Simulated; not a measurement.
This session for a scan of one input key of SrMg, space group P-6m2 with the program, Python API holds a mistake.

The cells in order, each with its output:

```python
import dft
import numpy as np

vectors = np.array([
    [4.05167434, 0.0, 0.0],
    [-2.02583717, 3.5088529, 0.0],
    [0.0, 0.0, 5.58938],
])
cell = (
    dft.Lattice.of(vectors)
    .atom("Sr", (0.0, 0.0, 0.0))
    .atom("Mg", (2 / 3, 1 / 3, 0.5))
)

cell.resolved().tree()["lattice"]
```

    ((4.05167434, 0.0, 0.0), (-2.02583717, 3.5088529, 0.0), (0.0, 0.0, 5.58938))

```python
setup = (
    cell.calculation()
    .functional("pbesol")
    .kpoints(4, 4)
    .occupations("fermi_dirac")
    .basis(470)
    .band_table()
)
typed = setup.input()
rows = []
for value in [0.1, 0.3, 0.6]:
    edited = typed.set(dft.key.scf.mixing.beta, value)
    data = dft.Session.from_dict(edited).plan().execute().report
    rows.append((value, data["free_energy_ev"], data["n_iterations"], len(data["eigenvalues_ev"][0]) if "eigenvalues_ev" in data else 0))
lines = [",".join(["beta", "F eV", "iterations", "bands listed"])] + [",".join(f"{v:.4f}" if isinstance(v, float) else str(v) for v in row) for row in rows]
print("\n".join(lines))
with open("edit.csv", "w") as handle:
    handle.write("\n".join(lines) + "\n")
```

    Traceback (most recent call last):
      File "<cell 2>", line 4, in <module>
        .kpoints(4, 4)
         ~~~~~~~^^^^^^
      ...
    dft.errors.InputError: .kpoints: what is read by position is the divisions, one whole number for all three axes or three, or the one word "gamma", got (4, 4). The rest is named: spacing=, density=, length=, shift= (mesh steps: half a step is 0.5), center=, and points= for k-points listed one by one  [kpoints.mp_grid.grid]

Why does it end like this?

The fault: the mesh has two divisions, not one or three. The correction:

```diff
--- before
+++ after
@@
     .functional("pbesol")
-    .kpoints(4, 4)
+    .kpoints(7, 7, 5)
     .occupations("fermi_dirac")
```

Notebook, run cell by cell (the value of a cell's last expression is shown):

(earlier cells as before)

In [2]:
```python
setup = (
    cell.calculation()
    .functional("pbesol")
    .kpoints(7, 7, 5)
    .occupations("fermi_dirac")
    .basis(470)
    .band_table()
)
typed = setup.input()
rows = []
for value in [0.1, 0.3, 0.6]:
    edited = typed.set(dft.key.scf.mixing.beta, value)
    data = dft.Session.from_dict(edited).plan().execute().report
    rows.append((value, data["free_energy_ev"], data["n_iterations"], len(data["eigenvalues_ev"][0]) if "eigenvalues_ev" in data else 0))
lines = [",".join(["beta", "F eV", "iterations", "bands listed"])] + [",".join(f"{v:.4f}" if isinstance(v, float) else str(v) for v in row) for row in rows]
print("\n".join(lines))
with open("edit.csv", "w") as handle:
    handle.write("\n".join(lines) + "\n")
```
```text
beta,F eV,iterations,bands listed
0.1000,-5404.0334,8,14
0.3000,-5404.0334,7,14
0.6000,-5404.0334,6,14
```

Caveats:
- Total energies depend on the potentials; only differences at equal settings carry meaning. A total without «per atom» is that of the cell as typed.
- For a metal this k-point mesh is coarse: on a finer one energies can move by several to tens of meV an atom and pressures by half a GPa or more, differences at one mesh by less.
- The structure comes from a database of computed cells and needn't be a stable or known phase.
- Hardware and time: 6.8 s on 1 thread of Arm Neoverse V2 (shared host), peak memory 0.38 GiB.

(Lines on the test bed's own set-up are left out of the output.)
